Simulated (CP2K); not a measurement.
## MoPd in CP2K: the effect of functional

The system is MoPd.

```xyz
2
Lattice="2.7753 0.0000 0.0000 1.3877 2.4035 0.0000 -1.3877 -0.8012 4.6448" Properties=species:S:1:pos:R:3 pbc="T T T"
Pd    1.3877    0.8012    2.3224
Mo    0.0000    0.0000    0.0000
```

The cell comes from a database or a generator and needn't be the stable form of this composition.

Alike in all runs:

```yaml
Program: CP2K 2026.2
Potentials_or_basis: POTENTIAL_UZH Pd GTH-PBE-q18, Mo GTH-PBE-q14; TZVP-MOLOPT-PBE-GTH basis
Density_cutoff: 10204 eV
k_mesh: 11 × 11 × 11
Occupations: fermi-dirac, width 0.05 eV
Spin: no spin polarisation
```

| functional | pressure (GPa) |
| --- | --- |
| PBE | 0.5 |
| LDA | ? |
| PBEsol | -7.9 |
| RPBE | 4.2 |
| vdW-DF2 | 17.4 |
| PW91 | 0.7 |
| SCAN | -6.4 |

What does the run with functional LDA give?

Pressure -12.5 GPa.

Caveats: the basis of atomic orbitals isn't converged, which shifts pressures, moduli and gaps; the potentials were made for another functional, which shifts forces and pressure (some runs).

Cost: 7 timed runs behind this (inputs of 2 atoms) took 3.6 to 9.5 min of wall time each (median 3.7 min), on one thread of AMD EPYC 7R43 (Zen 3). Of these: PBE single point, 3.6 min; SCAN band structure, 9.5 min. The times give a sense of scale, and aren't a controlled comparison. The hosts were shared, so the times are rough.
